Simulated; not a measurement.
# TiSi: a test of stability by relaxation, part 2 of 2

Aim: for TiSi, break the symmetry and see whether a relaxation comes back.

DFT r2SCAN, scalar-relativistic, plane waves, PAW. Earlier steps stand in the parts before.

## 5. Relaxing from there

Contents of input.yaml:

```yaml
crystal:
  lattice:
    - [1.8153525039, -2.0775108116, 0.0]
    - [1.8153525039, 2.0775108116, 0.0]
    - [0.0, 0.0, 3.8135469854]
  atoms:
    - { symbol: Ti, position: [0.5327679796, 0.6176562586, -0.0490256003] }
    - { symbol: Si, position: [-0.0327679796, -0.1176562586, 0.5490256003] }
basis:
  ecutwfc: 500
kpoints:
  mp_grid: { grid: [12, 12, 10] }
hamiltonian:
  xc: r2scan
scf:
  occupations: { method: gaussian, width: 0.15 }
output:
  forces: true
  stress: true
  eigenvalues: true
relax:
  adjacent_minimum: "off"
  f_tol: 0.01
  max_steps: 80
  cell: { stress_tol: 0.1 }
```

Started as:

```console
$ dft run input.yaml --threads 1 --pin off --max-ram 2560MiB --backend cpu --events-out ev --progress --plain --runs-dir out
```

The program printed:

```text
Warning: RAYON_NUM_THREADS=1 ignored (pool sized by the plan → 1); use --threads N
Engine: dft, aarch64-unknown-linux-gnu
Pseudopotentials: kind: paw
Pseudopotential: Ti, paw, valence charge 12, recommended cutoff 500 eV (meta_gga), Ti.paw
Pseudopotential: Si, paw, valence charge 4, recommended cutoff 500 eV (meta_gga), Si.paw
Functional definition: r2SCAN
  parameter k0 = 0.174
  parameter k1 = 0.065
  parameter a1 = 4.9479
  exchange = r2scan_x(k0 = k0, k1 = k1, a1 = a1)
  correlation = r2scan_c
Crystal: 2 atoms, lattice volume = 28.765 Å³
Basis set: ecut = 500 eV, 729 PW (Γ), exchange–correlation on 96×96×120 points (64 copies of the dense FFT grid, shifted against one another)
Bands: 12, of which v1, the nominal top of the filled ones, is band 8 counted from 1 (7 counted from 0)
Symmetry: 1 space group operations
Space group: P1 (ITA 1), of the structure as read, at distance tolerance 3.1e-5 Å
k-points: 724 of 1440 (time reversal used)
Non-local potential: Ti, projectors of the file, l = 0: 3, l = 1: 2, l = 2: 3, l = 3: 1
Non-local potential: Si, projectors of the file, l = 0: 2, l = 1: 2, l = 2: 2
PAW form: soft (Blöchl's): semilocal exchange-correlation on the pseudo side does not see the compensation charge
PAW frozen core: Ti, regenerated for the run's functional (the file was generated under x = pbe(κ = 0.804, μ = 0.2195149727645171), c = pbe(β = 0.06672455060314922))
PAW frozen core: Si, regenerated for the run's functional (the file was generated under x = pbe(κ = 0.804, μ = 0.2195149727645171), c = pbe(β = 0.06672455060314922))
PAW one-centre angular grid: Ti, 590 points (default); XC on 160 Gauss nodes
PAW one-centre angular grid: Si, 302 points (default); XC on 160 Gauss nodes
Initial density: superposition of atomic densities (neutral atoms: chi_scale 0, normalization atom), corrected by the library's trained network
Initial wavefunctions: pseudopotential atomic-orbital guess
Functional: x = r2scan, c = r2scan; τ floored in thin density (d = 2e-4 eV/Å³)
SCF iter   1: F=—  HF=-3142.230832 eV  |F-HF|=—  |Δ(HF+E_count)|=         —  Δρ=1.46e-2  dr2=5.18e-2  dr2_τ=4.70e-2  ethr=1.77e-3  ⟨swp⟩=5.0  Hψ=52129  notcnv=0
preconditioner: auto → none  [metal: Δε(μ)=0.006 eV  Ē_g=6.754 eV  σ=0.150 eV  W_gap=0.02  n_scr=6 (ndim 8)  ℏωp=19.6 eV  f_vac=0.000  D(μ)=0.75/eV (n_scr^D=2)  sad-step TF]
SCF iter   2: F=—  HF=-3142.295226 eV  |F-HF|=—  |Δ(HF+E_count)|=   6.44e-2  Δρ=6.00e-3  dr2=6.62e-3  dr2_τ=7.13e-4  ethr=3.24e-4  ⟨swp⟩=2.8  Hψ=22730  notcnv=0
SCF iter   3: F=—  HF=-3142.297185 eV  |F-HF|=—  |Δ(HF+E_count)|=   1.96e-3  Δρ=2.65e-3  dr2=1.51e-3  dr2_τ=7.16e-5  ethr=4.14e-5  ⟨swp⟩=2.5  Hψ=12345  notcnv=0
SCF iter   4: F=—  HF=-3142.297914 eV  |F-HF|=—  |Δ(HF+E_count)|=   7.28e-4  Δρ=9.30e-4  dr2=3.23e-4  dr2_τ=1.69e-5  ethr=9.45e-6  ⟨swp⟩=2.4  Hψ=12598  notcnv=0
SCF iter   5: F=—  HF=-3142.297923 eV  |F-HF|=—  |Δ(HF+E_count)|=   9.20e-6  Δρ=2.18e-4  dr2=8.53e-6  dr2_τ=3.54e-7  ethr=2.02e-6  ⟨swp⟩=2.2  Hψ=10853  notcnv=0
SCF iter   6: F=—  HF=-3142.297932 eV  |F-HF|=—  |Δ(HF+E_count)|=   8.84e-6  Δρ=7.37e-5  dr2=1.86e-6  dr2_τ=6.19e-8  ethr=5.33e-8  ⟨swp⟩=2.2  Hψ=12574  notcnv=0
SCF iter   7: F=—  HF=-3142.297932 eV  |F-HF|=—  |Δ(HF+E_count)|=   3.72e-7  Δρ=2.30e-5  dr2=1.37e-7  dr2_τ=7.83e-9  ethr=1.16e-8  ⟨swp⟩=2.0  Hψ=11599  notcnv=0
SCF iter   8: F=-3142.297932 eV  HF=-3142.297932 eV  |F-HF|=5.33e-9  |Δ(HF+E_count)|=   9.55e-8  Δρ=5.71e-6  dr2=5.39e-9  dr2_τ=3.16e-10  ethr=6.25e-10  ⟨swp⟩=5.1  Hψ=37455  notcnv=0
SCF 1 converged in 8 iterations: F = -3142.297932 eV  dr2 = 5.39e-9
relax step   1: F+E_penalty+E_count = -3142.29793226 eV  Δ(F+E_penalty+E_count) = +0.000e0 eV  max|allowed force component| = 7.048e0 eV/Å  Δτ_max = 0.0000 Å  P = +31.521 GPa  Ω = 28.765 Å³  (8 SCF iters, dr2 threshold 1.00e-7 eV, accepted)
Crystal: 2 atoms, lattice volume = 29.112 Å³
Basis set: ecut = 500 eV, 739 PW (Γ), exchange–correlation on 96×96×120 points (64 copies of the dense FFT grid, shifted against one another)
Initial density: handed on by an earlier stage of this run
Initial wavefunctions: those handed on with the density
SCF iter   1: F=—  HF=-3143.904263 eV  |F-HF|=—  |Δ(HF+E_count)|=         —  Δρ=4.01e-2  dr2=5.85e-1  dr2_τ=2.22e0  ethr=3.10e-3  ⟨swp⟩=5.0  Hψ=47425  notcnv=0
preconditioner: auto → none  [metal: Δε(μ)=0.012 eV  Ē_g=6.702 eV  σ=0.150 eV  W_gap=0.04  n_scr=6 (ndim 8)  ℏωp=19.5 eV  f_vac=0.000  D(μ)=0.80/eV (n_scr^D=2)]
SCF iter   2: F=—  HF=-3144.203291 eV  |F-HF|=—  |Δ(HF+E_count)|=   2.99e-1  Δρ=1.82e-2  dr2=1.19e-1  dr2_τ=6.92e-3  ethr=3.10e-3  ⟨swp⟩=2.6  Hψ=21318  notcnv=0
SCF iter   3: F=—  HF=-3144.193814 eV  |F-HF|=—  |Δ(HF+E_count)|=   9.48e-3  Δρ=1.22e-2  dr2=4.06e-2  dr2_τ=2.37e-3  ethr=7.41e-4  ⟨swp⟩=2.2  Hψ=14596  notcnv=0
SCF iter   4: F=—  HF=-3144.190644 eV  |F-HF|=—  |Δ(HF+E_count)|=   3.17e-3  Δρ=5.28e-3  dr2=3.16e-3  dr2_τ=2.91e-4  ethr=2.54e-4  ⟨swp⟩=2.0  Hψ=15347  notcnv=0
SCF iter   5: F=—  HF=-3144.192908 eV  |F-HF|=—  |Δ(HF+E_count)|=   2.26e-3  Δρ=2.13e-3  dr2=4.50e-4  dr2_τ=3.98e-5  ethr=1.97e-5  ⟨swp⟩=2.3  Hψ=13836  notcnv=0
SCF iter   6: F=—  HF=-3144.193439 eV  |F-HF|=—  |Δ(HF+E_count)|=   5.31e-4  Δρ=3.92e-4  dr2=1.57e-5  dr2_τ=9.75e-7  ethr=2.81e-6  ⟨swp⟩=2.4  Hψ=12745  notcnv=0
SCF iter   7: F=—  HF=-3144.193462 eV  |F-HF|=—  |Δ(HF+E_count)|=   2.27e-5  Δρ=7.08e-5  dr2=5.02e-7  dr2_τ=3.02e-8  ethr=9.82e-8  ⟨swp⟩=2.4  Hψ=14040  notcnv=0
SCF iter   8: F=-3144.193462 eV  HF=-3144.193462 eV  |F-HF|=1.41e-8  |Δ(HF+E_count)|=   7.58e-7  Δρ=1.17e-5  dr2=1.39e-8  dr2_τ=9.87e-10  ethr=1.25e-9  ⟨swp⟩=5.2  Hψ=39433  notcnv=0
SCF 2 converged in 8 iterations: F = -3144.193462 eV  dr2 = 1.39e-8
relax step   2: F+E_penalty+E_count = -3144.19346238 eV  Δ(F+E_penalty+E_count) = -1.896e0 eV  max|allowed force component| = 1.472e0 eV/Å  Δτ_max = 0.1946 Å  P = +4.406 GPa  Ω = 29.112 Å³  energy of the carried Pulay correction = -1.351e-4 eV  (8 SCF iters, dr2 threshold 2.00e-7 eV, accepted)
Crystal: 2 atoms, lattice volume = 27.982 Å³
Basis set: ecut = 500 eV, 713 PW (Γ), exchange–correlation on 96×96×120 points (64 copies of the dense FFT grid, shifted against one another)
iter 1 solved again at ethr=6.72e-4 eV; its pass at ethr=3.10e-3 eV (dr2=1.07e-1 eV) is discarded
SCF iter   1: F=—  HF=-3144.140095 eV  |F-HF|=—  |Δ(HF+E_count)|=         —  Δρ=2.25e-2  dr2=1.08e-1  dr2_τ=1.14e0  ethr=6.72e-4  ⟨swp⟩=1.0  Hψ=60672  notcnv=0
preconditioner: auto → none  [metal: Δε(μ)=0.002 eV  Ē_g=6.871 eV  σ=0.150 eV  W_gap=0.01  n_scr=6 (ndim 8)  ℏωp=19.9 eV  f_vac=0.000  D(μ)=1.06/eV (n_scr^D=6)]
SCF iter   2: F=—  HF=-3144.440343 eV  |F-HF|=—  |Δ(HF+E_count)|=   3.00e-1  Δρ=9.95e-3  dr2=1.46e-2  dr2_τ=1.10e-3  ethr=6.72e-4  ⟨swp⟩=2.0  Hψ=16818  notcnv=0
SCF iter   3: F=—  HF=-3144.444648 eV  |F-HF|=—  |Δ(HF+E_count)|=   4.31e-3  Δρ=5.89e-3  dr2=7.99e-3  dr2_τ=4.39e-4  ethr=9.13e-5  ⟨swp⟩=2.0  Hψ=13812  notcnv=0
SCF iter   4: F=—  HF=-3144.444749 eV  |F-HF|=—  |Δ(HF+E_count)|=   1.01e-4  Δρ=2.94e-3  dr2=1.66e-3  dr2_τ=1.31e-4  ethr=4.99e-5  ⟨swp⟩=2.3  Hψ=13594  notcnv=0
SCF iter   5: F=—  HF=-3144.445021 eV  |F-HF|=—  |Δ(HF+E_count)|=   2.73e-4  Δρ=1.01e-3  dr2=9.74e-5  dr2_τ=9.84e-6  ethr=1.03e-5  ⟨swp⟩=2.0  Hψ=11279  notcnv=0
SCF iter   6: F=—  HF=-3144.445122 eV  |F-HF|=—  |Δ(HF+E_count)|=   1.00e-4  Δρ=1.77e-4  dr2=3.21e-6  dr2_τ=2.51e-7  ethr=6.09e-7  ⟨swp⟩=2.2  Hψ=13517  notcnv=0
SCF iter   7: F=-3144.445126 eV  HF=-3144.445125 eV  |F-HF|=1.08e-7  |Δ(HF+E_count)|=   3.69e-6  Δρ=3.54e-5  dr2=1.07e-7  dr2_τ=9.40e-9  ethr=1.25e-9  ⟨swp⟩=3.0  Hψ=35623  notcnv=0
SCF 3 converged in 7 iterations: F = -3144.445126 eV  dr2 = 1.07e-7
relax step   3: F+E_penalty+E_count = -3144.44512559 eV  Δ(F+E_penalty+E_count) = -2.517e-1 eV  max|allowed force component| = 5.451e-1 eV/Å  Δτ_max = 0.1403 Å  P = +5.867 GPa  Ω = 27.982 Å³  energy of the carried Pulay correction = +3.108e-4 eV  (7 SCF iters, dr2 threshold 2.00e-7 eV, accepted)
[... 12 lines left out ...]
relax step   4: F+E_penalty+E_count = -3144.49256449 eV  Δ(F+E_penalty+E_count) = -4.744e-2 eV  max|allowed force component| = 3.666e-1 eV/Å  Δτ_max = 0.0257 Å  P = +2.975 GPa  Ω = 28.358 Å³  energy of the carried Pulay correction = +1.607e-4 eV  (7 SCF iters, dr2 threshold 2.00e-7 eV, accepted)
[... 11 lines left out ...]
relax step   5: F+E_penalty+E_count = -3144.51560170 eV  Δ(F+E_penalty+E_count) = -2.304e-2 eV  max|allowed force component| = 1.295e-2 eV/Å  Δτ_max = 0.0425 Å  P = +0.008 GPa  Ω = 28.816 Å³  energy of the carried Pulay correction = -1.981e-5 eV  (7 SCF iters, dr2 threshold 2.00e-7 eV, accepted)
[... 9 lines left out ...]
relax step   6: F+E_penalty+E_count = -3144.51611696 eV  Δ(F+E_penalty+E_count) = -5.153e-4 eV  max|allowed force component| = 7.059e-3 eV/Å  Δτ_max = 0.0011 Å  P = -0.001 GPa  Ω = 28.787 Å³  energy of the carried Pulay correction = -8.663e-6 eV  (5 SCF iters, dr2 threshold 2.00e-7 eV, accepted)
[... 9 lines left out ...]
relax step   7: F+E_penalty+E_count = -3144.51660987 eV  Δ(F+E_penalty+E_count) = -4.929e-4 eV  max|allowed force component| = 5.116e-3 eV/Å  Δτ_max = 0.0014 Å  P = -0.022 GPa  Ω = 28.738 Å³  energy of the carried Pulay correction = +1.067e-5 eV  (5 SCF iters, dr2 threshold 2.00e-7 eV, accepted)
[... 10 lines left out ...]
relax step   8: F+E_penalty+E_count = -3144.51668690 eV  Δ(F+E_penalty+E_count) = -7.703e-5 eV  max|allowed force component| = 1.626e-4 eV/Å  Δτ_max = 0.0018 Å  P = -0.001 GPa  Ω = 28.730 Å³  energy of the carried Pulay correction = +1.353e-5 eV  (6 SCF iters, dr2 threshold 6.41e-8 eV, accepted)
Initial wavefunctions: pseudopotential atomic-orbital guess (no wavefunctions were taken with the density)
iter 1 solved again at ethr=3.96e-8 eV; its pass at ethr=3.10e-3 eV (dr2=6.34e-6 eV) is discarded
SCF iter   1: F=—  HF=-3144.516674 eV  |F-HF|=—  |Δ(HF+E_count)|=         —  Δρ=1.54e-5  dr2=4.83e-8  dr2_τ=3.23e-8  ethr=3.96e-8  ⟨swp⟩=2.9  Hψ=70441  notcnv=0
preconditioner: auto → none  [metal: Δε(μ)=0.004 eV  Ē_g=6.735 eV  σ=0.150 eV  W_gap=0.01  n_scr=6 (ndim 8)  ℏωp=19.6 eV  f_vac=0.000  D(μ)=1.06/eV (n_scr^D=6)]
SCF iter   2: F=—  HF=-3144.516674 eV  |F-HF|=—  |Δ(HF+E_count)|=   8.59e-7  Δρ=1.24e-5  dr2=5.88e-8  dr2_τ=4.03e-9  ethr=3.02e-10  ⟨swp⟩=2.2  Hψ=13872  notcnv=0
SCF iter   3: F=—  HF=-3144.516674 eV  |F-HF|=—  |Δ(HF+E_count)|=   3.48e-9  Δρ=4.81e-6  dr2=1.11e-9  dr2_τ=9.94e-10  ethr=3.02e-10  ⟨swp⟩=2.3  Hψ=11298  notcnv=0
SCF iter   4: F=—  HF=-3144.516674 eV  |F-HF|=—  |Δ(HF+E_count)|=   1.11e-8  Δρ=9.22e-7  dr2=1.56e-10  dr2_τ=3.09e-11  ethr=6.95e-12  ⟨swp⟩=2.5  Hψ=14068  notcnv=0
SCF iter   5: F=-3144.516674 eV  HF=-3144.516674 eV  |F-HF|=6.82e-12  |Δ(HF+E_count)|=  2.25e-10  Δρ=1.70e-7  dr2=2.35e-12  dr2_τ=3.77e-13  ethr=1.00e-12  ⟨swp⟩=4.0  Hψ=26392  notcnv=0
SCF 9 converged in 5 iterations: F = -3144.516674 eV  dr2 = 2.35e-12
relax step   9: F+E_penalty+E_count = -3144.51667437 eV  Δ(F+E_penalty+E_count) = +1.253e-5 eV  max|allowed force component| = 1.869e-4 eV/Å  Δτ_max = 0.0000 Å  P = -0.012 GPa  Ω = 28.730 Å³  stress off target by 3.55e-2 GPa  SCF on the basis re-selected at this cell (its energy is not comparable with the rows above)  (5 SCF iters)
basis re-selected at this cell: Δ(F+E_penalty+E_count) = +1.253e-5 eV, ΔP = -0.011 GPa vs the last step (what re-selecting the basis moved, of the pressure what is left beyond the Pulay correction that the steps carried, after the strain that the cell walked since its last selection, with what the two solves' SCF thresholds leave and, on support functions, any second-order correction that the steps lacked; it is no measure of the basis error at this ecutwfc). This SCF's stress stands 3.55e-2 GPa from its target on what of the cell is left free (relax.cell.stress_tol is 1.00e-1 GPa) and its largest allowed force component is 1.87e-4 eV/Å (relax.f_tol is 1.00e-2 eV/Å): within both
SCF converged after 5 iterations
Free energy (F): -3144.516674 eV
Harris-Foulkes:  -3144.516674 eV  (|F-HF|=6.82e-12)
Internal energy: -3144.504736 eV  (E = F + TS)
E sigma→0 (E₀):  -3144.510705 eV
Entropy (-TS):   -0.011938 eV (-5.969 meV/atom)
Fermi energy:    13.776709 eV
--- Per-component energies (eV) ---
  E_band       = -137.953256
  E_kinetic    = 317.830724
  E_local      = -948.557014  (includes V_loc(G=0)·N_el)
  E_nonlocal   = 32.293944
  E_hartree    = 409.514723
  E_xc         = -146.658065
  E_vxc        = -186.119758  (∫ρ·V_xc dr)
  E_paw        = -1576.880395  (= ΣΔE_a)
  E_vpaw       = -183.774776  (= ΣTr[D̂ρ^β])
  E_aug_tail   = 0.000105  (compensation charges beyond the density's cutoff)
  E_vtau       = 11.344074  (kinetic-family band-sum trace: ∫τ·v_τ [+ j·A + Jᵃ·Aᵃ] dr)
  E_ewald      = -1231.718868
  E_core_change = -0.329890  (= ΣΔE_core)
  E_smearing   = -0.011938  (= −TS)
  E_closure    = -0.000000  (closes the sum)
  Σ components = -3144.516674   (vs F -3144.516674, Δ=0.00e0)
--- Forces (eV/Å), atoms counted from 1 ---
  atom   1  Ti     0.00008418     0.00018680    -0.00014689
  atom   2  Si    -0.00008421    -0.00018705     0.00014668
  max |Σ_I F_I| component: 2.51e-7 eV/Å
--- Stress (GPa, compression-positive) ---
       -0.016422      -0.005726       0.000380
       -0.005726      -0.023917       0.019786
        0.000380       0.019786       0.004428
  P = ⅓ Tr σ = -0.0120 GPa (-0.120 kbar)
--- Band table (eV; the first three rows and the last of 724) ---
  k-point 0: bands = ["-45.3147", "-20.6863", "-20.2086", "-20.1111", "1.1020", "11.0841", "11.6480", "12.3324", "15.6590", "16.3300", "17.1845", "19.4402"]
  k-point 1: bands = ["-45.3145", "-20.6908", "-20.2085", "-20.1109", "1.2012", "10.1735", "12.3602", "12.4087", "15.5165", "16.2426", "17.1917", "19.7223"]
  k-point 2: bands = ["-45.3140", "-20.7026", "-20.2080", "-20.1105", "1.4835", "8.9870", "12.4350", "13.1985", "15.2034", "16.0385", "17.2100", "20.4420"]
  k-point 723: bands = ["-45.1515", "-20.7382", "-20.6618", "-20.5565", "8.5714", "9.6671", "9.9275", "10.7793", "16.1187", "16.2151", "16.5840", "18.1071"]
--- Relaxed structure (8 steps of the walk, 8 accepted, 1 SCFs on fresh bases) ---
  F+E_penalty+E_count = -3144.51667437 eV   max|allowed force component| = 1.869e-4 eV/Å   (the final SCF, on the basis selected at the relaxed cell)
  cell:  # Å, volume = 28.7304 Å³
    - [1.82133883497853, -2.0685044035204028, 0.001436598475741981]
    - [1.8214569674393435, 2.0686076290041555, -0.0014409398796398356]
    - [-4.560036607628102e-6, -0.002641051892309488, 3.8127638735093963]
  atoms:
    - { symbol: Ti, position: [0.5000141864580209, 0.49998201510097146, 2.266290574861816e-6] }
    - { symbol: Si, position: [-1.41864580210258e-5, 1.798489902843809e-5, 0.499997733709425] }
```

Wall time 6.9 min (1 thread of Arm Neoverse V2, shared host); peak memory 0.78 GiB.

The steps of the relaxation:

```
step  E - E(step 1) (eV/cell)  largest force component (eV/Å)  pressure (GPa)  volume (Å³)
   1                   0.0000                          7.0484           31.52        28.76
   2                  -1.8955                          1.4723            4.41        29.11
   3                  -2.1472                          0.5451            5.87        27.98
   4                  -2.1946                          0.3666            2.97        28.36
   5                  -2.2177                          0.0129            0.01        28.82
   6                  -2.2182                          0.0071            0.00        28.79
   7                  -2.2187                          0.0051           -0.02        28.74
   8                  -2.2188                          0.0002            0.00        28.73
   9                  -2.2187                          0.0002           -0.01        28.73
```

Step 1 is the start. Step 9 repeats the geometry before it on a plane-wave basis chosen anew for that cell, so its energy need not be comparable with the rows above.

|  | before | after | change |
| --- | --- | --- | --- |
| a (Å) | 2.759 | 2.756 | -0.1 % |
| b (Å) | 2.759 | 2.756 | -0.1 % |
| c (Å) | 3.814 | 3.813 | 0.0 % |
| α (°) | 90.00 | 90.06 | +0.1 % |
| β (°) | 90.00 | 89.94 | -0.1 % |
| γ (°) | 97.71 | 97.27 | -0.4 % |
| volume (Å³/atom) | 14.38 | 14.37 | -0.1 % |
| shortest distance (Å) | 2.021 | 2.637 | +30.5 % |
| space group (0.01 Å) | P1 | Cmmm | changed |

## 6. Summary of results

What follows sums up all 2 parts. Changes of volume or cell count from the first structure of part 1.

```
                                 quantity                                    value
                  cost of the disturbance                          1109.3 meV/atom
end of the relaxation, from the reference                            -0.1 meV/atom
                        final space group  Cmmm (tolerance 0.05 Å; reference Cmmm)
                            volume change                                  -0.12 %
```

What this shows: It comes back to the reference (within 1.5 meV/atom), so the structure resists this disturbance.
